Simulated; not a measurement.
# MgO: optics and band edges

Aim: levels on a fine mesh, and what follows from them: optical spectra of independent particles, band edges or the Fermi surface. Runs: cell and atoms relaxed (PAW); reference run (PAW); unstrained (PAW); all lengths changed by -0.5 % (PAW); all lengths changed by +0.5 % (PAW); z strained by -0.5 %, x and y held (PAW); z strained by +0.5 %, x and y held (PAW); equal xy, yz and zx engineering shears of -0.5 % (PAW); equal xy, yz and zx engineering shears of +0.5 % (PAW); atom 1 moved by (0.010, 0.010, 0.010) Å (PAW); atom 1 moved by (-0.010, -0.010, -0.010) Å (PAW).

The COD entry's cell or inner coordinates are ideal or old and differ from later refinements, so a difference from it is no clean test against experiment.

Program: an electronic-structure code. Level of theory: DFT PBEsol, frozen-core PAW, scalar-relativistic unless said. These are calculated values, not measurements.

**Measured values to compare with.**

From “Electronic structure of alkaline earth and post-transition metal oxides”, 2009, arxiv:0908.1581, for a bulk crystal of MgO: band gap 7.83 eV.

How close the calculation comes is told below.

**1. Starting point**

The structure is cubic, space group Fm-3m (No. 225). Conventional cell: a = 4.217 Å, b = 4.217 Å, c = 4.217 Å, α = 90.00°, β = 90.00°, γ = 90.00°. Around Mg (site symmetry m-3m) lie 6 O at 2.11 Å. O (site symmetry m-3m) is surrounded by 6 Mg at 2.11 Å.

As a file:

```
Mg O
1.0
     0.00000    2.10850    2.10850
     2.10850    0.00000    2.10850
     2.10850    2.10850    0.00000
Mg O
1 1
Cartesian
  0.0000 0.0000 0.0000
  2.1085 2.1085 2.1085
```

Cartesian axes are those of the input's lattice vectors. The structure goes back to a database entry.

**2. Cell and atoms relaxed, PAW**

input.yaml

```yaml
crystal:
  lattice:
    - [0.0, 2.1085, 2.1085]
    - [2.1085, 0.0, 2.1085]
    - [2.1085, 2.1085, 0.0]
  atoms:
    - { symbol: Mg, position: [0.0, 0.0, 0.0] }
    - { symbol: O, position: [0.5, 0.5, 0.5] }
kpoints:
  mp_grid: { grid: [16, 16, 16] }
scf:
  occupations: { method: fermi_dirac, width: 0.1 }
hamiltonian:
  xc: pbesol
  pseudopotentials: { kind: paw }
relax:
  f_tol: 0.002
  max_steps: 80
  cell: {}
output:
  forces: true
  stress: true
```

Run with:

```
> dft run input.yaml --threads 1 --pin off --max-ram 3072MiB --backend cpu --events-out ev --progress --plain --runs-dir out
```

The program printed:

```text
Engine: dft
Pseudopotentials: kind: paw
Pseudopotential: Mg, paw, valence charge 10, recommended cutoff 420 eV (normal), Mg.paw
Pseudopotential: O, paw, valence charge 6, recommended cutoff 420 eV (normal), O.paw
Functional definition: PBEsol
  exchange = pbesol_x
  correlation = pbesol_c
Crystal: 2 atoms, lattice volume = 18.748 Å³
Basis set: ecut = 420 eV, 339 PW (Γ), exchange–correlation on 40×40×40 points (8 copies of the dense FFT grid, shifted against one another)
Bands: 12, of which v1, the nominal top of the filled ones, is band 8 counted from 1 (7 counted from 0)
Symmetry: 48 space group operations
Space group: Fm-3m (ITA 225), of the structure as read, at distance tolerance 2.7e-5 Å
k-points: 145 of 4096
Non-local potential: Mg, projectors of the file, l = 0: 3, l = 1: 2, l = 2: 1
Non-local potential: O, projectors of the file, l = 0: 2, l = 1: 2, l = 2: 1
PAW form: soft (Blöchl's): semilocal exchange-correlation on the pseudo side does not see the compensation charge
PAW frozen core: Mg, regenerated for the run's functional, and the local potential with it (the file was generated under x = pbe(κ = 0.804, μ = 0.2195149727645171), c = pbe(β = 0.06672455060314922))
PAW frozen core: O, regenerated for the run's functional, and the local potential with it (the file was generated under x = pbe(κ = 0.804, μ = 0.2195149727645171), c = pbe(β = 0.06672455060314922))
PAW one-centre angular grid: Mg, 110 points (default); XC on 64 Gauss nodes
PAW one-centre angular grid: O, 110 points (default); XC on 64 Gauss nodes
Initial density: superposition of atomic densities (neutral atoms: chi_scale 0, normalization atom), corrected by the library's trained network
Initial wavefunctions: pseudopotential atomic-orbital guess
Functional: x = pbesol(κ = 0.804, μ = 0.12345679012345678), c = pbesol(β = 0.046)
SCF iter   1: F=—  HF=-2475.880626 eV  |F-HF|=—  |Δ(HF+E_count)|=         —  Δρ=1.45e-2  dr2=3.12e-2  ethr=1.77e-3  ⟨swp⟩=5.0  Hψ=9724  notcnv=0
preconditioner: auto → none  [insulator: Δε(μ)=4.475 eV  Ē_g=18.249 eV  σ=0.100 eV  W_gap=1.00  n_scr=8 (ndim 8)  ℏωp=24.3 eV  f_vac=0.000  D(μ)=0.00/eV (n_scr^D=0)  ε∞_Penn≈2.8]
SCF iter   2: F=—  HF=-2475.872148 eV  |F-HF|=—  |Δ(HF+E_count)|=   8.48e-3  Δρ=4.10e-3  dr2=3.08e-3  ethr=1.95e-4  ⟨swp⟩=1.9  Hψ=3089  notcnv=0
SCF iter   3: F=—  HF=-2475.871371 eV  |F-HF|=—  |Δ(HF+E_count)|=   7.77e-4  Δρ=6.57e-4  dr2=4.31e-5  ethr=1.93e-5  ⟨swp⟩=2.0  Hψ=2190  notcnv=0
SCF iter   4: F=—  HF=-2475.871350 eV  |F-HF|=—  |Δ(HF+E_count)|=   2.03e-5  Δρ=1.14e-4  dr2=9.64e-7  ethr=2.69e-7  ⟨swp⟩=2.7  Hψ=2817  notcnv=0
SCF iter   5: F=—  HF=-2475.871349 eV  |F-HF|=—  |Δ(HF+E_count)|=   8.29e-7  Δρ=3.82e-5  dr2=1.11e-7  ethr=6.03e-9  ⟨swp⟩=2.0  Hψ=2389  notcnv=0
SCF iter   6: F=-2475.871349 eV  HF=-2475.871349 eV  |F-HF|=5.02e-10  |Δ(HF+E_count)|=   5.46e-8  Δρ=4.15e-6  dr2=1.67e-9  ethr=6.25e-10  ⟨swp⟩=4.0  Hψ=5514  notcnv=0
SCF 1 converged in 6 iterations: F = -2475.871349 eV  dr2 = 1.67e-9
relax step   1: F+E_penalty+E_count = -2475.87134938 eV  Δ(F+E_penalty+E_count) = +0.000e0 eV  max|allowed force component| = 7.141e-30 eV/Å  Δτ_max = 0.0000 Å  P = -0.319 GPa  Ω = 18.748 Å³  (6 SCF iters, dr2 threshold 1.00e-7 eV, accepted)
Crystal: 2 atoms, lattice volume = 18.732 Å³
Initial density: handed on by an earlier stage of this run
Initial wavefunctions: those handed on with the density
iter 1 solved again at ethr=6.93e-9 eV; its pass at ethr=3.10e-3 eV (dr2=1.11e-6 eV) is discarded
SCF iter   1: F=—  HF=-2475.871454 eV  |F-HF|=—  |Δ(HF+E_count)|=         —  Δρ=8.59e-5  dr2=1.07e-6  ethr=6.93e-9  ⟨swp⟩=2.2  Hψ=11500  notcnv=0
preconditioner: auto → none  [insulator: Δε(μ)=4.609 eV  Ē_g=18.368 eV  σ=0.100 eV  W_gap=1.00  n_scr=8 (ndim 8)  ℏωp=24.3 eV  f_vac=0.000  D(μ)=0.00/eV (n_scr^D=0)  ε∞_Penn≈2.7]
iter 2 did not close the SCF: its close was put off for the readings that it lacked (scf_convergence_deferred on its scf_iter line)
SCF iter   2: F=-2475.871440 eV  HF=-2475.871440 eV  |F-HF|=5.29e-8  |Δ(HF+E_count)|=   1.42e-5  Δρ=2.90e-5  dr2=1.28e-7  ethr=6.68e-9  ⟨swp⟩=2.9  Hψ=2751  notcnv=0
iter 3 did not close the SCF: its close was put off for the readings that it lacked (scf_convergence_deferred on its scf_iter line)
SCF iter   3: F=-2475.871440 eV  HF=-2475.871440 eV  |F-HF|=1.02e-9  |Δ(HF+E_count)|=   5.68e-9  Δρ=5.15e-6  dr2=2.70e-9  ethr=8.02e-10  ⟨swp⟩=2.0  Hψ=2167  notcnv=0
iter 4 did not close the SCF: its close was put off for the readings that it lacked (scf_convergence_deferred on its scf_iter line)
SCF iter   4: F=-2475.871440 eV  HF=-2475.871440 eV  |F-HF|=2.77e-11  |Δ(HF+E_count)|=   1.28e-9  Δρ=5.54e-7  dr2=5.98e-11  ethr=1.69e-11  ⟨swp⟩=2.1  Hψ=2183  notcnv=0
iter 5 did not close the SCF: its close was put off for the readings that it lacked (scf_convergence_deferred on its scf_iter line)
SCF iter   5: F=-2475.871440 eV  HF=-2475.871440 eV  |F-HF|=4.55e-13  |Δ(HF+E_count)|=  1.82e-12  Δρ=1.22e-7  dr2=1.17e-12  ethr=1.00e-12  ⟨swp⟩=1.6  Hψ=1934  notcnv=0
SCF iter   6: F=-2475.871440 eV  HF=-2475.871440 eV  |F-HF|=0.00e0  |Δ(HF+E_count)|=    0.00e0  Δρ=8.60e-9  dr2=5.40e-15  ethr=1.00e-12  ⟨swp⟩=1.0  Hψ=4060  notcnv=0
SCF 2 converged in 6 iterations: F = -2475.871440 eV  dr2 = 5.40e-15
relax step   2: F+E_penalty+E_count = -2475.87144009 eV  Δ(F+E_penalty+E_count) = -9.071e-5 eV  max|allowed force component| = 7.478e-30 eV/Å  Δτ_max = 0.0000 Å  P = -0.179 GPa  Ω = 18.732 Å³  energy of the carried Pulay correction = +6.599e-5 eV  (6 SCF iters, dr2 threshold 2.00e-7 eV, accepted)
Crystal: 2 atoms, lattice volume = 18.712 Å³
iter 1 solved again at ethr=1.06e-8 eV; its pass at ethr=3.10e-3 eV (dr2=1.70e-6 eV) is discarded
SCF iter   1: F=—  HF=-2475.871550 eV  |F-HF|=—  |Δ(HF+E_count)|=         —  Δρ=1.07e-4  dr2=1.64e-6  ethr=1.06e-8  ⟨swp⟩=2.2  Hψ=11486  notcnv=0
preconditioner: auto → none  [insulator: Δε(μ)=4.619 eV  Ē_g=18.380 eV  σ=0.100 eV  W_gap=1.00  n_scr=8 (ndim 8)  ℏωp=24.3 eV  f_vac=0.000  D(μ)=0.00/eV (n_scr^D=0)  ε∞_Penn≈2.7]
SCF iter   2: F=—  HF=-2475.871536 eV  |F-HF|=—  |Δ(HF+E_count)|=   1.43e-5  Δρ=3.64e-5  dr2=2.00e-7  ethr=1.02e-8  ⟨swp⟩=2.8  Hψ=2707  notcnv=0
iter 3 did not close the SCF: its close was put off for the readings that it lacked (scf_convergence_deferred on its scf_iter line)
SCF iter   3: F=-2475.871536 eV  HF=-2475.871536 eV  |F-HF|=1.78e-9  |Δ(HF+E_count)|=   3.81e-9  Δρ=6.59e-6  dr2=4.40e-9  ethr=1.25e-9  ⟨swp⟩=2.0  Hψ=2206  notcnv=0
iter 4 did not close the SCF: its close was put off for the readings that it lacked (scf_convergence_deferred on its scf_iter line)
SCF iter   4: F=-2475.871536 eV  HF=-2475.871536 eV  |F-HF|=3.50e-11  |Δ(HF+E_count)|=   2.24e-9  Δρ=6.19e-7  dr2=7.70e-11  ethr=2.75e-11  ⟨swp⟩=2.3  Hψ=2314  notcnv=0
iter 5 did not close the SCF: its close was put off for the readings that it lacked (scf_convergence_deferred on its scf_iter line)
SCF iter   5: F=-2475.871536 eV  HF=-2475.871536 eV  |F-HF|=4.55e-13  |Δ(HF+E_count)|=  2.27e-12  Δρ=1.47e-7  dr2=1.57e-12  ethr=1.00e-12  ⟨swp⟩=2.0  Hψ=2170  notcnv=0
SCF iter   6: F=-2475.871536 eV  HF=-2475.871536 eV  |F-HF|=4.55e-13  |Δ(HF+E_count)|=    0.00e0  Δρ=7.41e-9  dr2=4.42e-15  ethr=1.00e-12  ⟨swp⟩=1.0  Hψ=4061  notcnv=0
SCF 3 converged in 6 iterations: F = -2475.871536 eV  dr2 = 4.42e-15
relax step   3: F+E_penalty+E_count = -2475.87153574 eV  Δ(F+E_penalty+E_count) = -9.565e-5 eV  max|allowed force component| = 3.739e-30 eV/Å  Δτ_max = 0.0000 Å  P = +0.000 GPa  Ω = 18.712 Å³  energy of the carried Pulay correction = +1.503e-4 eV  (6 SCF iters, dr2 threshold 8.00e-8 eV, accepted)
Initial wavefunctions: pseudopotential atomic-orbital guess (no wavefunctions were taken with the density)
iter 1 solved again at ethr=6.48e-8 eV; its pass at ethr=3.10e-3 eV (dr2=1.04e-5 eV) is discarded
SCF iter   1: F=—  HF=-2475.871396 eV  |F-HF|=—  |Δ(HF+E_count)|=         —  Δρ=1.84e-5  dr2=9.89e-9  ethr=6.48e-8  ⟨swp⟩=3.1  Hψ=14352  notcnv=0
SCF iter   2: F=—  HF=-2475.871382 eV  |F-HF|=—  |Δ(HF+E_count)|=   1.43e-5  Δρ=8.18e-6  dr2=1.54e-9  ethr=6.18e-11  ⟨swp⟩=2.4  Hψ=2967  notcnv=0
SCF iter   3: F=—  HF=-2475.871382 eV  |F-HF|=—  |Δ(HF+E_count)|=   2.53e-9  Δρ=1.79e-6  dr2=7.46e-11  ethr=9.64e-12  ⟨swp⟩=2.0  Hψ=2293  notcnv=0
iter 4 did not close the SCF: its close was put off for the readings that it lacked (scf_convergence_deferred on its scf_iter line)
SCF iter   4: F=-2475.871382 eV  HF=-2475.871382 eV  |F-HF|=3.64e-12  |Δ(HF+E_count)|=  1.46e-10  Δρ=1.89e-7  dr2=1.09e-12  ethr=1.00e-12  ⟨swp⟩=2.5  Hψ=2908  notcnv=0
iter 5 did not close the SCF: its close was put off for the readings that it lacked (scf_convergence_deferred on its scf_iter line)
SCF iter   5: F=-2475.871382 eV  HF=-2475.871382 eV  |F-HF|=0.00e0  |Δ(HF+E_count)|=  3.18e-12  Δρ=4.36e-8  dr2=9.31e-14  ethr=1.00e-12  ⟨swp⟩=1.0  Hψ=1740  notcnv=0
iter 6 did not close the SCF: its close was put off for the readings that it lacked (scf_convergence_deferred on its scf_iter line)
SCF iter   6: F=-2475.871382 eV  HF=-2475.871382 eV  |F-HF|=4.55e-13  |Δ(HF+E_count)|=  4.55e-13  Δρ=1.10e-9  dr2=8.86e-17  ethr=1.00e-12  ⟨swp⟩=1.0  Hψ=1740  notcnv=0
iter 7 did not close the SCF: its close was put off for the readings that it lacked (scf_convergence_deferred on its scf_iter line)
SCF iter   7: F=-2475.871382 eV  HF=-2475.871382 eV  |F-HF|=0.00e0  |Δ(HF+E_count)|=  9.09e-13  Δρ=1.57e-10  dr2=2.11e-18  ethr=1.00e-12  ⟨swp⟩=1.0  Hψ=1740  notcnv=0
SCF iter   8: F=-2475.871382 eV  HF=-2475.871382 eV  |F-HF|=9.09e-13  |Δ(HF+E_count)|=  4.55e-13  Δρ=4.85e-11  dr2=2.45e-19  ethr=1.00e-12  ⟨swp⟩=2.0  Hψ=4222  notcnv=0
SCF 4 converged in 8 iterations: F = -2475.871382 eV  dr2 = 2.45e-19
relax step   4: F+E_penalty+E_count = -2475.87138151 eV  Δ(F+E_penalty+E_count) = +1.542e-4 eV  max|allowed force component| = 2.679e-30 eV/Å  Δτ_max = 0.0000 Å  P = -0.015 GPa  Ω = 18.712 Å³  stress off target by 1.54e-2 GPa  SCF on the basis re-selected at this cell (its energy is not comparable with the rows above)  (8 SCF iters)
basis re-selected at this cell: Δ(F+E_penalty+E_count) = +1.542e-4 eV, ΔP = -0.016 GPa vs the last step (what re-selecting the basis moved, of the pressure what is left beyond the Pulay correction that the steps carried, after the strain that the cell walked since its last selection, with what the two solves' SCF thresholds leave and, on support functions, any second-order correction that the steps lacked; it is no measure of the basis error at this ecutwfc). This SCF's stress stands 1.54e-2 GPa from its target on what of the cell is left free (relax.cell.stress_tol is 5.00e-2 GPa) and its largest allowed force component is 2.68e-30 eV/Å (relax.f_tol is 2.00e-3 eV/Å): within both
SCF converged after 8 iterations
Free energy (F): -2475.871382 eV
Harris-Foulkes:  -2475.871382 eV  (|F-HF|=9.09e-13)
Internal energy: -2475.871382 eV  (E = F + TS)
E sigma→0 (E₀):  -2475.871382 eV
Fermi energy:    10.503690 eV
--- Per-component energies (eV) ---
  E_band       = -292.443230
  E_kinetic    = 254.939131
  E_local      = -1601.970577  (includes V_loc(G=0)·N_el)
  E_nonlocal   = 143.744638
  E_hartree    = 552.995721
  E_xc         = -103.899216
  E_vxc        = -133.875386  (∫ρ·V_xc dr)
  E_paw        = -433.089730  (= ΣΔE_a)
  E_vpaw       = -61.274993  (= ΣTr[D̂ρ^β])
  E_aug_tail   = 0.002515  (compensation charges beyond the density's cutoff)
  E_ewald      = -1288.688014
  E_core_change = 0.094150  (= ΣΔE_core)
  E_smearing   = -0.000000  (= −TS)
  E_closure    = -0.000000  (closes the sum)
  Σ components = -2475.871382   (vs F -2475.871382, Δ=0.00e0)
--- Forces (eV/Å), atoms counted from 1 ---
  atom   1  Mg    -0.00000000     0.00000000    -0.00000000
  atom   2  O      0.00000000    -0.00000000    -0.00000000
  max |Σ_I F_I| component: 5.29e-30 eV/Å
--- Stress (GPa, compression-positive) ---
       -0.015373      -0.000000      -0.000000
       -0.000000      -0.015373      -0.000000
       -0.000000      -0.000000      -0.015373
  P = ⅓ Tr σ = -0.0154 GPa (-0.154 kbar)
--- Relaxed structure (3 steps of the walk, 3 accepted, 1 SCFs on fresh bases) ---
  F+E_penalty+E_count = -2475.87138151 eV   max|allowed force component| = 2.679e-30 eV/Å   (the final SCF, on the basis selected at the relaxed cell)
  cell:  # Å, volume = 18.7116 Å³
    - [8.152595252632943e-34, 2.107140125711484, 2.107140125711484]
    - [2.107140125711484, -8.110175285269237e-34, 2.107140125711484]
    - [2.107140125711484, 2.107140125711484, 1.0233164033154885e-33]
  atoms:
    - { symbol: Mg, position: [-1.4866737500685667e-37, 1.1893390000346392e-37, 3.5680170002745545e-37] }
    - { symbol: O, position: [0.5, 0.5, 0.5] }
```

Run time: 7.4 s. Hardware: 1 thread of Arm Neoverse V1, shared host; peak memory 0.3 GiB.

Relaxation path:

| step | energy from step 1 (eV/cell) | largest force component (eV/Å) | pressure (GPa) | volume (Å³) |
| --- | --- | --- | --- | --- |
| 1 | 0.0000 | 0.0000 | -0.32 | 18.75 |
| 2 | -0.0001 | 0.0000 | -0.18 | 18.73 |
| 3 | -0.0002 | 0.0000 | 0.00 | 18.71 |
| 4 | 0.0000 | 0.0000 | -0.02 | 18.71 |

Step 1 is the start. Step 4 repeats the geometry before on a plane-wave basis chosen anew for that cell, so the energy can jump there without any move; the table keeps such jumps.

| input's cell | before | after | change |
| --- | --- | --- | --- |
| a (Å) | 2.982 | 2.980 | -0.1 % |
| b (Å) | 2.982 | 2.980 | -0.1 % |
| c (Å) | 2.982 | 2.980 | -0.1 % |
| volume (Å³/atom) | 9.37 | 9.36 | -0.2 % |

[end of part 1 of 3]
